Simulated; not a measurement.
# ZnS: freezing in a mode, part 2 of 2

The task, for ZnS: freeze in mode 4 at growing amplitude.

DFT r2SCAN, scalar-relativistic, plane waves, PAW. The steps go on from the part before.

**10. x = 0.150 Å**

Contents of input.yaml:

```yaml
crystal:
  lattice:
    - [-3.8067217533, 0.0, 0.0]
    - [0.0, 0.0, -6.2457351331]
    - [0.0, -6.593435487, 0.0]
  atoms:
    - { symbol: Zn, position: [0.5, 0.9946121158, 0.1439167664] }
    - { symbol: Zn, position: [0.0, 0.9946121158, 0.6439167664] }
    - { symbol: Zn, position: [0.0, 0.4946121158, 0.3560832336] }
    - { symbol: Zn, position: [0.5, 0.4946121158, 0.8560832336] }
    - { symbol: S, position: [0.5, 0.6203876903, 0.1852604394] }
    - { symbol: S, position: [0.0, 0.6203876903, 0.6852604394] }
    - { symbol: S, position: [0.0, 0.1203876903, 0.3147395606] }
    - { symbol: S, position: [0.5, 0.1203876903, 0.8147395606] }
basis:
  ecutwfc: 500
kpoints:
  mp_grid: { grid: [6, 4, 4] }
hamiltonian:
  xc: r2scan
scf:
  occupations: { method: gaussian, width: 0.05 }
output:
  forces: true
  stress: true
  eigenvalues: true
  write_density: true
  write_potential: true
  elf: true
  volumetric_format: npy
```

Launch:

```console
$ dft run input.yaml --threads 2 --pin off --max-ram 5120MiB --backend cpu --events-out ev --progress --plain --runs-dir out
```

Output, shortened:

```text
[...]
SCF converged after 7 iterations
Free energy (F): -16933.702291 eV
[...]
E sigma→0 (E₀):  -16933.702291 eV
Fermi energy:    7.014058 eV
[...]
--- Forces (eV/Å), atoms counted from 1 ---
  atom   1  Zn     0.00000000    -0.20993083     0.05334446
  atom   2  Zn     0.00000000    -0.20993083     0.05334446
  atom   3  Zn    -0.00000000     0.20993083     0.05334446
  atom   4  Zn    -0.00000000     0.20993083     0.05334446
  atom   5  S     -0.00000000     0.06887429    -0.05337250
  atom   6  S     -0.00000000     0.06887429    -0.05337250
  atom   7  S      0.00000000    -0.06887429    -0.05337250
  atom   8  S      0.00000000    -0.06887429    -0.05337250
[...]
--- Stress (GPa, compression-positive) ---
        0.282131       0.000000       0.000000
        0.000000      -0.479121       0.000000
        0.000000       0.000000      -0.504021
  P = ⅓ Tr σ = -0.2337 GPa (-2.337 kbar)
--- Band table (eV; the first three rows and the last of 36) ---
[...]
```

Wall time 26 s (2 threads of Oxide Virtual Turin-like (Zen 5), shared host); peak memory 0.78 GiB.

Density in a lattice plane of the grid's cell (edges 6.25 and 6.59 Å, at 0.000 of the third edge), which holds Zn and S.

Ten even steps from '0' (0.01 e/Å³) to '9' (40.42 e/Å³):
```
0000000000000000000000
0000000000000000000000
0000000000000000000000
0000000000000000000000
0000000000000000000000
2100000000000000000001
9300000000000000000005
4200000000000000000002
0000000000000000000000
0000000000000000000000
0000000000000000000000
0000000000242000000000
0000000000593000000000
0000000000121000000000
0000000000000000000000
0000000000000000000000
0000000000000000000000
0000000000000000000000
0000000000000000000000
0000000000000000000000
```
Columns run along the first of these edges and rows up along the second, over one cell in 22 and 20 even steps from the bottom left corner. Atoms in the plane (fractional): Zn at (0.99, 0.64), Zn at (0.49, 0.36), S at (0.62, 0.69), S at (0.12, 0.31).

ELF in the same plane.

Values, 12 rows by 12 columns:
```
0.04 0.04 0.02 0.01 0.01 0.05 0.18 0.30 0.28 0.14 0.03 0.03
0.13 0.11 0.07 0.02 0.02 0.25 0.68 0.79 0.76 0.64 0.23 0.12
0.13 0.15 0.12 0.04 0.04 0.49 0.81 0.57 0.59 0.86 0.37 0.17
0.00 0.07 0.15 0.04 0.05 0.57 0.79 0.12 0.23 0.89 0.31 0.03
0.01 0.12 0.15 0.07 0.06 0.45 0.84 0.86 0.81 0.80 0.23 0.09
0.23 0.45 0.60 0.41 0.14 0.16 0.23 0.45 0.60 0.41 0.14 0.16
0.84 0.86 0.81 0.80 0.23 0.09 0.01 0.12 0.15 0.07 0.06 0.45
0.79 0.12 0.23 0.89 0.31 0.03 0.00 0.07 0.15 0.04 0.05 0.57
0.81 0.57 0.59 0.86 0.37 0.17 0.13 0.15 0.12 0.04 0.04 0.49
0.68 0.79 0.76 0.64 0.23 0.12 0.13 0.11 0.07 0.02 0.02 0.25
0.18 0.30 0.28 0.14 0.03 0.03 0.04 0.04 0.02 0.01 0.01 0.05
0.02 0.02 0.01 0.01 0.01 0.01 0.02 0.02 0.01 0.01 0.01 0.01
```
Columns run along the first of these edges and rows up along the second, over one cell in 12 and 12 even steps from the bottom left corner. Atoms in the plane (fractional): Zn at (0.99, 0.64), Zn at (0.49, 0.36), S at (0.62, 0.69), S at (0.12, 0.31).

Both are smooth fields of the valence electrons: close to the nuclei they are not physical.

The highest ELF values outside the cores: 0.90 on the S–Zn line, 0.8 Å from S.

**11. At x = -0.075 Å**

Contents of input.yaml:

```yaml
crystal:
  lattice:
    - [-3.8067217533, 0.0, 0.0]
    - [0.0, 0.0, -6.2457351331]
    - [0.0, -6.593435487, 0.0]
  atoms:
    - { symbol: Zn, position: [0.5, 0.994611836, 0.1780416169] }
    - { symbol: Zn, position: [0.0, 0.994611836, 0.6780416169] }
    - { symbol: Zn, position: [0.0, 0.494611836, 0.3219583831] }
    - { symbol: Zn, position: [0.5, 0.494611836, 0.8219583831] }
    - { symbol: S, position: [0.5, 0.6203882609, 0.1573697804] }
    - { symbol: S, position: [0.0, 0.6203882609, 0.6573697804] }
    - { symbol: S, position: [0.0, 0.1203882609, 0.3426302196] }
    - { symbol: S, position: [0.5, 0.1203882609, 0.8426302196] }
basis:
  ecutwfc: 500
kpoints:
  mp_grid: { grid: [6, 4, 4] }
hamiltonian:
  xc: r2scan
scf:
  occupations: { method: gaussian, width: 0.05 }
output:
  forces: true
  stress: true
  eigenvalues: true
```

Launch:

```console
$ dft run input.yaml --threads 2 --pin off --max-ram 5120MiB --backend cpu --events-out ev --progress --plain --runs-dir out
```

Output, shortened:

```text
Warning: RAYON_NUM_THREADS=2 ignored (pool sized by the plan → 2); use --threads N
[...]
Pseudopotentials: kind: paw
Pseudopotential: Zn, paw, valence charge 12, recommended cutoff 500 eV (meta_gga), Zn.paw
Pseudopotential: S, paw, valence charge 6, recommended cutoff 500 eV (meta_gga), S.paw
Functional definition: r2SCAN
[...]
Crystal: 8 atoms, lattice volume = 156.764 Å³
Basis set: ecut = 500 eV, 3959 PW (Γ), exchange–correlation on 120×192×200 points (64 copies of the dense FFT grid, shifted against one another)
Bands: 44, of which v1, the nominal top of the filled ones, is band 36 counted from 1 (35 counted from 0)
Symmetry: 8 space group operations
Space group: Cmc21 (ITA 36), of the structure as read, at distance tolerance 5.4e-5 Å
k-points: 36 of 96 (time reversal used)
[...]
SCF converged after 7 iterations
Free energy (F): -16933.761105 eV
[...]
E sigma→0 (E₀):  -16933.761105 eV
Fermi energy:    7.010462 eV
[...]
--- Forces (eV/Å), atoms counted from 1 ---
  atom   1  Zn     0.00000000     0.09048739     0.01364476
  atom   2  Zn     0.00000000     0.09048739     0.01364476
  atom   3  Zn     0.00000000    -0.09048739     0.01364476
  atom   4  Zn     0.00000000    -0.09048739     0.01364476
  atom   5  S      0.00000000    -0.04089678    -0.01367035
  atom   6  S     -0.00000000    -0.04089678    -0.01367035
  atom   7  S      0.00000000     0.04089678    -0.01367035
  atom   8  S      0.00000000     0.04089678    -0.01367035
[...]
--- Stress (GPa, compression-positive) ---
       -0.163903       0.000000       0.000000
        0.000000       0.065243       0.000000
        0.000000       0.000000      -0.154590
  P = ⅓ Tr σ = -0.0844 GPa (-0.844 kbar)
--- Band table (eV; the first three rows and the last of 36) ---
[...]
```

It took 23 s on 2 threads of Oxide Virtual Turin-like (Zen 5), shared host; peak memory 0.77 GiB.

**12. At x = 0.263 Å**

Contents of input.yaml:

```yaml
crystal:
  lattice:
    - [-3.8067217533, 0.0, 0.0]
    - [0.0, 0.0, -6.2457351331]
    - [0.0, -6.593435487, 0.0]
  atoms:
    - { symbol: Zn, position: [0.5, 0.9946122557, 0.1268543412] }
    - { symbol: Zn, position: [0.0, 0.9946122557, 0.6268543412] }
    - { symbol: Zn, position: [0.0, 0.4946122557, 0.3731456588] }
    - { symbol: Zn, position: [0.5, 0.4946122557, 0.8731456588] }
    - { symbol: S, position: [0.5, 0.6203874051, 0.1992057689] }
    - { symbol: S, position: [0.0, 0.6203874051, 0.6992057689] }
    - { symbol: S, position: [0.0, 0.1203874051, 0.3007942311] }
    - { symbol: S, position: [0.5, 0.1203874051, 0.8007942311] }
basis:
  ecutwfc: 500
kpoints:
  mp_grid: { grid: [6, 4, 4] }
hamiltonian:
  xc: r2scan
scf:
  occupations: { method: gaussian, width: 0.05 }
output:
  forces: true
  stress: true
  eigenvalues: true
```

Launch:

```console
$ dft run input.yaml --threads 2 --pin off --max-ram 5120MiB --backend cpu --events-out ev --progress --plain --runs-dir out
```

Output, shortened:

```text
Warning: RAYON_NUM_THREADS=2 ignored (pool sized by the plan → 2); use --threads N
[...]
Pseudopotentials: kind: paw
Pseudopotential: Zn, paw, valence charge 12, recommended cutoff 500 eV (meta_gga), Zn.paw
Pseudopotential: S, paw, valence charge 6, recommended cutoff 500 eV (meta_gga), S.paw
Functional definition: r2SCAN
[...]
Crystal: 8 atoms, lattice volume = 156.764 Å³
Basis set: ecut = 500 eV, 3959 PW (Γ), exchange–correlation on 120×192×200 points (64 copies of the dense FFT grid, shifted against one another)
Bands: 44, of which v1, the nominal top of the filled ones, is band 36 counted from 1 (35 counted from 0)
Symmetry: 8 space group operations
Space group: Cmc21 (ITA 36), of the structure as read, at distance tolerance 5.4e-5 Å
k-points: 36 of 96 (time reversal used)
[...]
SCF converged after 7 iterations
Free energy (F): -16933.529992 eV
[...]
E sigma→0 (E₀):  -16933.529992 eV
Fermi energy:    6.995281 eV
[...]
--- Forces (eV/Å), atoms counted from 1 ---
  atom   1  Zn     0.00000000    -0.41021596     0.14189032
  atom   2  Zn     0.00000000    -0.41021596     0.14189032
  atom   3  Zn     0.00000000     0.41021596     0.14189032
  atom   4  Zn     0.00000000     0.41021596     0.14189032
  atom   5  S     -0.00000000     0.11658065    -0.14191533
  atom   6  S     -0.00000000     0.11658065    -0.14191533
  atom   7  S     -0.00000000    -0.11658065    -0.14191533
  atom   8  S     -0.00000000    -0.11658065    -0.14191533
[...]
--- Stress (GPa, compression-positive) ---
        0.502619       0.000000       0.000000
        0.000000      -1.018379       0.000000
        0.000000       0.000000      -1.254868
  P = ⅓ Tr σ = -0.5902 GPa (-5.902 kbar)
--- Band table (eV; the first three rows and the last of 36) ---
[...]
```

Wall time 23 s (2 threads of Oxide Virtual Turin-like (Zen 5), shared host); peak memory 0.76 GiB.

**13. All points together**

Collected from the runs (energy zero: the undisturbed cell):

```
 x (Å)  ΔE (meV/cell)  force along the mode (eV/Å)  pressure (GPa)  gap on the mesh (eV)
-0.300          314.7                        2.226            -0.7                  2.64
-0.225          172.1                        1.588            -0.5                  2.70
-0.150           75.0                        1.015            -0.2                  2.72
-0.075           18.6                        0.496            -0.1                  2.75
 0.000            0.0                        0.001             0.0                  2.78
 0.075           18.8                       -0.508            -0.1                  2.74
 0.150           77.4                       -1.065            -0.2                  2.69
 0.225          180.2                       -1.688            -0.5                  2.62
 0.263          249.7                       -2.022            -0.6                  2.58
 0.300          332.0                       -2.368            -0.7                  2.53
```

**14. Results**

This closing draws on all 2 parts.

| quantity | value |
| --- | --- |
| harmonic wavenumber of the mode | 71 cm⁻¹ |
| the same from the force at an amplitude of 0.075 Å | 72 cm⁻¹ |

**Reading.** The force at the smallest amplitude gives 72 cm⁻¹ against 71 cm⁻¹ from the phonon run, so the curve is close to a parabola there. No sampled point lies below the undisturbed cell. The gap on the mesh stays between 2.53 and 2.78 eV.
